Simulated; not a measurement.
# SiO2: Sn on a Si site

Aim: put Sn on a Si site into a supercell of SiO2 (I-42d host), relax it, and see where its spin, its levels and any extra charge sit.

Program: an electronic-structure code. Level of theory: DFT PBE, scalar-relativistic, plane waves, PAW. These are calculated values, not measurements.

## Step 1: The structure to begin with

It takes space group I-42d (No. 122, tetragonal). The conventional cell has a = 4.748 Å, b = 4.748 Å, c = 7.488 Å, α = 90.00°, β = 90.00°, γ = 90.00°. Si (site symmetry -4) has 4 O at 1.62 Å in its first shell of neighbours. O (site symmetry 2) is surrounded by 2 Si at 1.62 Å.

Coordinates:

```
CELL_PARAMETERS angstrom
9.49620 0.00000 0.00000
0.00000 9.49620 0.00000
-4.74810 -4.74810 7.48800
ATOMIC_POSITIONS crystal
Si 0.00000 0.00000 0.00000
Si 0.00000 0.00000 0.50000
Si 0.50000 0.00000 0.50000
Si 0.50000 0.00000 0.00000
Si 0.00000 0.50000 0.50000
Si 0.00000 0.50000 0.00000
Si 0.50000 0.50000 0.00000
Si 0.50000 0.50000 0.50000
Si 0.12500 0.37500 0.25000
Si 0.12500 0.37500 0.75000
Si 0.62500 0.37500 0.75000
Si 0.62500 0.37500 0.25000
Si 0.12500 0.87500 0.75000
Si 0.12500 0.87500 0.25000
Si 0.62500 0.87500 0.25000
Si 0.62500 0.87500 0.75000
O 0.31250 0.49919 0.37500
O 0.31250 0.49919 0.87500
O 0.81250 0.49919 0.87500
O 0.81250 0.49919 0.37500
O 0.31250 0.99919 0.87500
O 0.31250 0.99919 0.37500
O 0.81250 0.99919 0.37500
O 0.81250 0.99919 0.87500
O 0.12419 0.18750 0.12500
O 0.12419 0.18750 0.62500
O 0.62419 0.18750 0.62500
O 0.62419 0.18750 0.12500
O 0.12419 0.68750 0.62500
O 0.12419 0.68750 0.12500
O 0.62419 0.68750 0.12500
O 0.62419 0.68750 0.62500
O 0.06250 0.37581 0.37500
O 0.06250 0.37581 0.87500
O 0.56250 0.37581 0.87500
O 0.56250 0.37581 0.37500
O 0.06250 0.87581 0.87500
O 0.06250 0.87581 0.37500
O 0.56250 0.87581 0.37500
O 0.56250 0.87581 0.87500
O 0.00081 0.43750 0.12500
O 0.00081 0.43750 0.62500
O 0.50081 0.43750 0.62500
O 0.50081 0.43750 0.12500
O 0.00081 0.93750 0.62500
O 0.00081 0.93750 0.12500
O 0.50081 0.93750 0.12500
O 0.50081 0.93750 0.62500
```

The runs take a perfect supercell of 48 atoms; the defect goes to fractional position (0.000, 0.000, 0.000).

## Step 2: The perfect supercell

File input.yaml:

```yaml
crystal:
  lattice:
    - [9.4962, 0.0, 0.0]
    - [0.0, 9.4962, 0.0]
    - [-4.7481, -4.7481, 7.488]
  atoms:
    - { symbol: Si, position: [0.0, 0.0, 0.0] }
    - { symbol: Si, position: [0.0, 0.0, 0.5] }
    - { symbol: Si, position: [0.5, 0.0, 0.5] }
    - { symbol: Si, position: [0.5, 0.0, 0.0] }
    - { symbol: Si, position: [0.0, 0.5, 0.5] }
    - { symbol: Si, position: [0.0, 0.5, 0.0] }
    - { symbol: Si, position: [0.5, 0.5, 0.0] }
    - { symbol: Si, position: [0.5, 0.5, 0.5] }
    - { symbol: Si, position: [0.125, 0.375, 0.25] }
    - { symbol: Si, position: [0.125, 0.375, 0.75] }
    - { symbol: Si, position: [0.625, 0.375, 0.75] }
    - { symbol: Si, position: [0.625, 0.375, 0.25] }
    - { symbol: Si, position: [0.125, 0.875, 0.75] }
    - { symbol: Si, position: [0.125, 0.875, 0.25] }
    - { symbol: Si, position: [0.625, 0.875, 0.25] }
    - { symbol: Si, position: [0.625, 0.875, 0.75] }
    - { symbol: O, position: [0.3125, 0.49919, 0.375] }
    - { symbol: O, position: [0.3125, 0.49919, 0.875] }
    - { symbol: O, position: [0.8125, 0.49919, 0.875] }
    - { symbol: O, position: [0.8125, 0.49919, 0.375] }
    - { symbol: O, position: [0.3125, 0.99919, 0.875] }
    - { symbol: O, position: [0.3125, 0.99919, 0.375] }
    - { symbol: O, position: [0.8125, 0.99919, 0.375] }
    - { symbol: O, position: [0.8125, 0.99919, 0.875] }
    - { symbol: O, position: [0.12419, 0.1875, 0.125] }
    - { symbol: O, position: [0.12419, 0.1875, 0.625] }
    - { symbol: O, position: [0.62419, 0.1875, 0.625] }
    - { symbol: O, position: [0.62419, 0.1875, 0.125] }
    - { symbol: O, position: [0.12419, 0.6875, 0.625] }
    - { symbol: O, position: [0.12419, 0.6875, 0.125] }
    - { symbol: O, position: [0.62419, 0.6875, 0.125] }
    - { symbol: O, position: [0.62419, 0.6875, 0.625] }
    - { symbol: O, position: [0.0625, 0.37581, 0.375] }
    - { symbol: O, position: [0.0625, 0.37581, 0.875] }
    - { symbol: O, position: [0.5625, 0.37581, 0.875] }
    - { symbol: O, position: [0.5625, 0.37581, 0.375] }
    - { symbol: O, position: [0.0625, 0.87581, 0.875] }
    - { symbol: O, position: [0.0625, 0.87581, 0.375] }
    - { symbol: O, position: [0.5625, 0.87581, 0.375] }
    - { symbol: O, position: [0.5625, 0.87581, 0.875] }
    - { symbol: O, position: [0.00081, 0.4375, 0.125] }
    - { symbol: O, position: [0.00081, 0.4375, 0.625] }
    - { symbol: O, position: [0.50081, 0.4375, 0.625] }
    - { symbol: O, position: [0.50081, 0.4375, 0.125] }
    - { symbol: O, position: [0.00081, 0.9375, 0.625] }
    - { symbol: O, position: [0.00081, 0.9375, 0.125] }
    - { symbol: O, position: [0.50081, 0.9375, 0.125] }
    - { symbol: O, position: [0.50081, 0.9375, 0.625] }
basis:
  ecutwfc: 420
  fft_grid_basis: typed
kpoints:
  mp_grid: { grid: [2, 2, 2] }
hamiltonian:
  xc: pbe
  pseudopotentials: { kind: paw }
scf:
  occupations: { method: gaussian, width: 0.05 }
output:
  forces: true
  stress: false
  eigenvalues: true
  bader: false
  write_density: true
  volumetric_format: npy
```

The run is started by

```bash
$ dft run input.yaml --threads 4 --pin off --max-ram 10240MiB --backend cpu --events-out ev --progress --plain --runs-dir out
```

The program printed, shortened:

```text
Warning: RAYON_NUM_THREADS=4 ignored (pool sized by the plan → 4); use --threads N
[...]
Pseudopotentials: kind: paw
Pseudopotential: Si, paw, valence charge 4, recommended cutoff 420 eV (normal), Si.paw
Pseudopotential: O, paw, valence charge 6, recommended cutoff 420 eV (normal), O.paw
Functional definition: PBE
[...]
Crystal: 48 atoms, lattice volume = 675.251 Å³
Basis set: ecut = 420 eV, 13185 PW (Γ), exchange–correlation on 128×128×144 points (8 copies of the dense FFT grid, shifted against one another)
Bands: 176, of which v1, the nominal top of the filled ones, is band 128 counted from 1 (127 counted from 0)
Symmetry: 64 space group operations
Space group: I-42d (ITA 122), of the structure as read, at distance tolerance 8.8e-5 Å
[...]
SCF iter   6: F=-28384.994834 eV  HF=-28384.994834 eV  |F-HF|=9.46e-9  |Δ(HF+E_count)|=   1.01e-7  Δρ=2.79e-6  dr2=3.40e-8  ethr=3.74e-11  ⟨swp⟩=9.8  Hψ=2659  notcnv=0
[...]
SCF converged after 6 iterations
Free energy (F): -28384.994834 eV
[...]
E sigma→0 (E₀):  -28384.994834 eV
Fermi energy:    4.190209 eV
[...]
--- Forces (eV/Å), atoms counted from 1 ---
  atom   1  Si    -0.00000000     0.00000000     0.00000000
  atom   2  Si    -0.00000000     0.00000000     0.00000000
  atom   3  Si    -0.00000000     0.00000000     0.00000000
  atom   4  Si    -0.00000000     0.00000000    -0.00000000
  atom   5  Si    -0.00000000     0.00000000    -0.00000000
  atom   6  Si    -0.00000000     0.00000000    -0.00000000
  atom   7  Si    -0.00000000     0.00000000    -0.00000000
  atom   8  Si    -0.00000000     0.00000000    -0.00000000
[...]
--- Band table (eV) ---
[...]
```

Wall time 2.2 s (4 threads of AMD EPYC 9R45 (Zen 5), shared host); peak memory 2.4 GiB.

## Step 3: Relaxing the defect cell

Atoms within 3.2 Å of the site are nudged at random by about 0.03 Å, and the nearest get small starting moments, so that symmetry and spin can break.

input.yaml, as its differences from that of step 2:

```diff
@@ -6,3 +6,3 @@
   atoms:
-    - { symbol: Si, position: [0.0, 0.0, 0.0] }
+    - { symbol: Sn, position: [-0.002936773, 0.0062996709, -0.0028834235], spin: 0.5 }
     - { symbol: Si, position: [0.0, 0.0, 0.5] }
@@ -14,3 +14,3 @@
     - { symbol: Si, position: [0.5, 0.5, 0.5] }
-    - { symbol: Si, position: [0.125, 0.375, 0.25] }
+    - { symbol: Si, position: [0.1275814412, 0.3819737569, 0.2583491647] }
     - { symbol: Si, position: [0.125, 0.375, 0.75] }
@@ -18,6 +18,6 @@
     - { symbol: Si, position: [0.625, 0.375, 0.25] }
-    - { symbol: Si, position: [0.125, 0.875, 0.75] }
-    - { symbol: Si, position: [0.125, 0.875, 0.25] }
+    - { symbol: Si, position: [0.1222472352, 0.8762866797, 0.7507137243] }
+    - { symbol: Si, position: [0.1220224748, 0.8753722727, 0.2524479957] }
     - { symbol: Si, position: [0.625, 0.875, 0.25] }
-    - { symbol: Si, position: [0.625, 0.875, 0.75] }
+    - { symbol: Si, position: [0.6243973225, 0.8787469805, 0.754279486] }
     - { symbol: O, position: [0.3125, 0.49919, 0.375] }
@@ -29,4 +29,4 @@
     - { symbol: O, position: [0.8125, 0.99919, 0.375] }
-    - { symbol: O, position: [0.8125, 0.99919, 0.875] }
-    - { symbol: O, position: [0.12419, 0.1875, 0.125] }
+    - { symbol: O, position: [0.8079488601, 0.9984070172, 0.8681210448], spin: 0.5 }
+    - { symbol: O, position: [0.1285829325, 0.1899097543, 0.1261527363], spin: 0.5 }
     - { symbol: O, position: [0.12419, 0.1875, 0.625] }
@@ -42,3 +42,3 @@
     - { symbol: O, position: [0.5625, 0.37581, 0.375] }
-    - { symbol: O, position: [0.0625, 0.87581, 0.875] }
+    - { symbol: O, position: [0.0672592101, 0.8816624725, 0.8773357204], spin: 0.5 }
     - { symbol: O, position: [0.0625, 0.87581, 0.375] }
@@ -51,5 +51,7 @@
     - { symbol: O, position: [0.00081, 0.9375, 0.625] }
-    - { symbol: O, position: [0.00081, 0.9375, 0.125] }
+    - { symbol: O, position: [-0.0001059915, 0.9441318912, 0.1290163402], spin: 0.5 }
     - { symbol: O, position: [0.50081, 0.9375, 0.125] }
     - { symbol: O, position: [0.50081, 0.9375, 0.625] }
+magnetization:
+  spin_polarized: true
 basis:
@@ -67,5 +69,10 @@
   stress: false
-  eigenvalues: true
+  eigenvalues: false
   bader: false
-  write_density: true
+  write_density: false
   volumetric_format: npy
+  populations: true
+relax:
+  adjacent_minimum: "off"
+  max_steps: 30
+  f_tol: 0.05
```

The run is started by

```bash
$ dft run input.yaml --threads 4 --pin off --max-ram 10240MiB --backend cpu --events-out ev --progress --plain --runs-dir out
```

The program printed:

```text
settings of this run that can trade accuracy for cost: output.eigenvalues: false. Do not mix this run's numbers with those of runs without the same settings; the input reference describes each key
Warning: RAYON_NUM_THREADS=4 ignored (pool sized by the plan → 4); use --threads N
Engine: dft, x86_64-unknown-linux-gnu
[... 1 set-up line as earlier in the session ...]
Pseudopotential: Sn, paw, valence charge 14, recommended cutoff 420 eV (normal), Sn.paw
[... 3 set-up lines as earlier in the session ...]
  parameter kappa = 0.804
  parameter beta = 0.06672455060314922
  exchange = pbe_x(kappa = kappa, mu = beta*pi^2/3)
  correlation = pbe_c(beta = beta)
Crystal: 48 atoms, lattice volume = 675.251 Å³
Basis set: ecut = 420 eV, 13185 PW (Γ), exchange–correlation on 128×128×144 points (8 copies of the dense FFT grid, shifted against one another)
Bands: 183, of which v1, the nominal top of the filled ones, is band 133 counted from 1 (132 counted from 0)
Symmetry: 1 space group operations
Space group: P1 (ITA 1), of the structure as read, at distance tolerance 8.8e-5 Å
Magnetic group: BNS 1.1 (UNI 1), of the structure as read, at distance tolerance 8.8e-5 Å
k-points: 8
Non-local potential: Sn, projectors of the file, l = 0: 2, l = 1: 2, l = 2: 2, l = 3: 2
Non-local potential: Si, projectors of the file, l = 0: 2, l = 1: 2, l = 2: 2
Non-local potential: O, projectors of the file, l = 0: 2, l = 1: 2, l = 2: 1
PAW form: soft (Blöchl's): semilocal exchange-correlation on the pseudo side does not see the compensation charge
PAW one-centre angular grid: Sn, 590 points (default); XC on 64 Gauss nodes
PAW one-centre angular grid: Si, 110 points (default); XC on 64 Gauss nodes
PAW one-centre angular grid: O, 110 points (default); XC on 64 Gauss nodes
Initial density: superposition of atomic densities (chi_scale 0.1, normalization cell, long waves kept (reshape's long-wave potential 0.31 eV rms))
Starting moments: Σ|m| = 2.5 μB on 5 of 48 sites
Initial wavefunctions: pseudopotential atomic-orbital guess
Functional: x = pbe(κ = 0.804, μ = 0.2195149727645171), c = pbe(β = 0.06672455060314922)
SCF iter   1: F=—  HF=-33789.688881 eV  |F-HF|=—  |Δ(HF+E_count)|=         —  Δρ=6.88e-2 (↑5.88e-2 ↓6.88e-2)  dr2=9.91e1  dr2_m=9.51e-1  M=0.000 μB ∫|m|=0.295 μB  β_m=0.30  ethr=3.10e-3  ⟨swp⟩=6.1  Hψ=13383  notcnv=0  defer=235
preconditioner: auto → Resta (q_TF=auto, 2.336 Å⁻¹)  ε∞=2.6  [insulator: Δε(μ)=6.450 eV  Ē_g=18.480 eV  σ=0.050 eV  W_gap=1.00  n_scr=144 (ndim 8)  ℏωp=23.2 eV  f_vac=0.105  D(μ)=0.00/eV (n_scr^D=0)  ε∞_Penn≈2.6]
spin=Collinear: Resta preconditioning applied to the charge; magnetization (m = ρ↑ − ρ↓) channel mixes plain (no charge-response kernel on spin).
SCF iter   2: F=—  HF=-33765.332363 eV  |F-HF|=—  |Δ(HF+E_count)|=    2.44e1  Δρ=3.29e-2 (↑2.66e-2 ↓3.29e-2)  dr2=2.18e1  dr2_m=4.82e-1  M=0.000 μB ∫|m|=0.240 μB  β_m=0.30  ethr=3.10e-3  ⟨swp⟩=3.0  Hψ=5723  notcnv=0  defer=690
SCF iter   3: F=—  HF=-33760.364515 eV  |F-HF|=—  |Δ(HF+E_count)|=    4.97e0  Δρ=1.66e-2 (↑1.66e-2 ↓1.63e-2)  dr2=2.97e0  dr2_m=2.52e-1  M=0.000 μB ∫|m|=0.203 μB  β_m=0.30  ethr=3.10e-3  ⟨swp⟩=2.7  Hψ=5463  notcnv=0  defer=690
SCF iter   4: F=—  HF=-33760.197518 eV  |F-HF|=—  |Δ(HF+E_count)|=   1.67e-1  Δρ=5.30e-3 (↑5.30e-3 ↓4.77e-3)  dr2=1.32e-1  dr2_m=1.30e-1  M=0.000 μB ∫|m|=0.157 μB  β_m=0.30  ethr=1.12e-3  ⟨swp⟩=2.8  Hψ=4727  notcnv=0  defer=690
SCF iter   5: F=—  HF=-33760.245395 eV  |F-HF|=—  |Δ(HF+E_count)|=   4.79e-2  Δρ=3.96e-3 (↑3.96e-3 ↓3.25e-3)  dr2=3.98e-2  dr2_m=6.92e-2  M=0.000 μB ∫|m|=0.123 μB  β_m=0.30  ethr=4.97e-5  ⟨swp⟩=3.0  Hψ=5402  notcnv=0  defer=690
SCF iter   6: F=—  HF=-33760.283367 eV  |F-HF|=—  |Δ(HF+E_count)|=   3.80e-2  Δρ=2.66e-3 (↑2.34e-3 ↓2.66e-3)  dr2=4.36e-3  dr2_m=3.73e-2  M=0.000 μB ∫|m|=0.095 μB  β_m=0.30  ethr=1.50e-5  ⟨swp⟩=2.0  Hψ=4476  notcnv=0  defer=690
[... 111 lines left out ...]
    - { symbol: O, position: [0.810471981395656, 0.49597764174283415, 0.8729873471028206] }
    - { symbol: O, position: [0.81682111684251, 0.49756357445200344, 0.36952038812723953] }
    - { symbol: O, position: [0.31076628059542055, 0.9946033259106167, 0.8742626394295134] }
    - { symbol: O, position: [0.29858571412714097, 1.0011940725994464, 0.3649599685731325] }
    - { symbol: O, position: [0.8147939910308568, 0.9973870743681872, 0.38473363424085555] }
    - { symbol: O, position: [0.7893609916170579, 1.0270893685710443, 0.8552231411232576] }
    - { symbol: O, position: [0.1716966616706596, 0.21164508572118707, 0.14547306322204354] }
    - { symbol: O, position: [0.12736169168485412, 0.18360934424714662, 0.6308414299007422] }
    - { symbol: O, position: [0.612332430123935, 0.1857561499733591, 0.6157201979644649] }
    - { symbol: O, position: [0.6224180143678716, 0.1900024743024292, 0.12766722414235127] }
    - { symbol: O, position: [0.13239462370662083, 0.6773966858272811, 0.6072496169881185] }
    - { symbol: O, position: [0.11976306754271188, 0.689997242446531, 0.12593884712947123] }
    - { symbol: O, position: [0.6264907603968112, 0.6876199804564516, 0.1266961353634568] }
    - { symbol: O, position: [0.6359898972181814, 0.7022009284384023, 0.6358767348883728] }
    - { symbol: O, position: [0.06596231838891689, 0.3647996091885304, 0.36475100878178807] }
    - { symbol: O, position: [0.0618543344889011, 0.3781290197581494, 0.872854542221958] }
    - { symbol: O, position: [0.5603620297326453, 0.3738299411437828, 0.8736449217544091] }
    - { symbol: O, position: [0.5696311722380281, 0.38851816201309486, 0.38492164151500163] }
    - { symbol: O, position: [0.06568697674913349, 0.8293246354780401, 0.855442722671862] }
    - { symbol: O, position: [0.06992925682202689, 0.8681304280623287, 0.3933065164240383] }
    - { symbol: O, position: [0.5524067871204542, 0.8730965406408936, 0.3697309313151413] }
    - { symbol: O, position: [0.5633009300701031, 0.8807185374542936, 0.8744971727431567] }
    - { symbol: O, position: [0.006077400274824861, 0.43766184586318263, 0.12629347187646314] }
    - { symbol: O, position: [0.002857008747153056, 0.43081973680990127, 0.6154930502859421] }
    - { symbol: O, position: [0.5030218651892706, 0.44822238775308276, 0.6308669026191461] }
    - { symbol: O, position: [0.4995885468453598, 0.4400092387302886, 0.1266673427694813] }
    - { symbol: O, position: [-0.0005781684671425924, 0.934395136994667, 0.6355376784137251] }
    - { symbol: O, position: [-0.026294808037625794, 0.935536333558429, 0.14569567749745066] }
    - { symbol: O, position: [0.5045654936004493, 0.9385589914712694, 0.1276123448052418] }
    - { symbol: O, position: [0.47444661368639224, 0.930772148918577, 0.6073174138000547] }
--- Löwdin populations: 48 sites ---
  site symbol       q [e]    m [muB]
     0     Sn     12.1438     0.0000
     1     Si      2.2074    -0.0000
     2     Si      2.2075    -0.0000
     3     Si      2.2019     0.0000
     4     Si      2.2074    -0.0000
     5     Si      2.2019     0.0000
     6     Si      2.2038    -0.0000
     7     Si      2.2075    -0.0000
     8     Si      2.2382    -0.0000
     9     Si      2.2006     0.0000
    10     Si      2.2006     0.0000
    11     Si      2.2006     0.0000
    12     Si      2.2382    -0.0000
    13     Si      2.2382    -0.0000
    14     Si      2.2006     0.0000
    15     Si      2.2381    -0.0000
    16      O      6.7790     0.0000
    17      O      6.7867    -0.0000
    18      O      6.7883    -0.0000
    19      O      6.7866     0.0000
    20      O      6.7855     0.0000
    21      O      6.7865     0.0000
    22      O      6.7840    -0.0000
    23      O      6.7880    -0.0000
    24      O      6.7877     0.0000
    25      O      6.7867    -0.0000
    26      O      6.7840    -0.0000
    27      O      6.7884    -0.0000
    28      O      6.7791     0.0000
    29      O      6.7855     0.0000
    30      O      6.7867    -0.0000
    31      O      6.7865     0.0000
    32      O      6.7865     0.0000
    33      O      6.7883    -0.0000
    34      O      6.7866    -0.0000
    35      O      6.7841    -0.0000
    36      O      6.7879    -0.0000
    37      O      6.7790     0.0000
    38      O      6.7867    -0.0000
    39      O      6.7855     0.0000
    40      O      6.7856     0.0000
    41      O      6.7840    -0.0000
    42      O      6.7867    -0.0000
    43      O      6.7866    -0.0000
    44      O      6.7865     0.0000
    45      O      6.7879     0.0000
    46      O      6.7882    -0.0000
    47      O      6.7790     0.0000
  spilling = 0.013253 (of n_electrons = 266.000000)
settings of this run that can trade accuracy for cost: output.eigenvalues: false. Do not mix this run's numbers with those of runs without the same settings; the input reference describes each key
```

Run time: 51 s. Hardware: 4 threads of AMD EPYC 9R45 (Zen 5), shared host; peak memory 3.5 GiB.

```
step  energy from step 1 (eV)  largest force component (eV/Å)
   1                    0.000                          14.209
   2                   -6.827                           2.756
   3                   -7.971                           1.065
   4                   -8.178                           0.118
   5                   -8.182                           0.020
```

(Continued in part 2 of 4.)
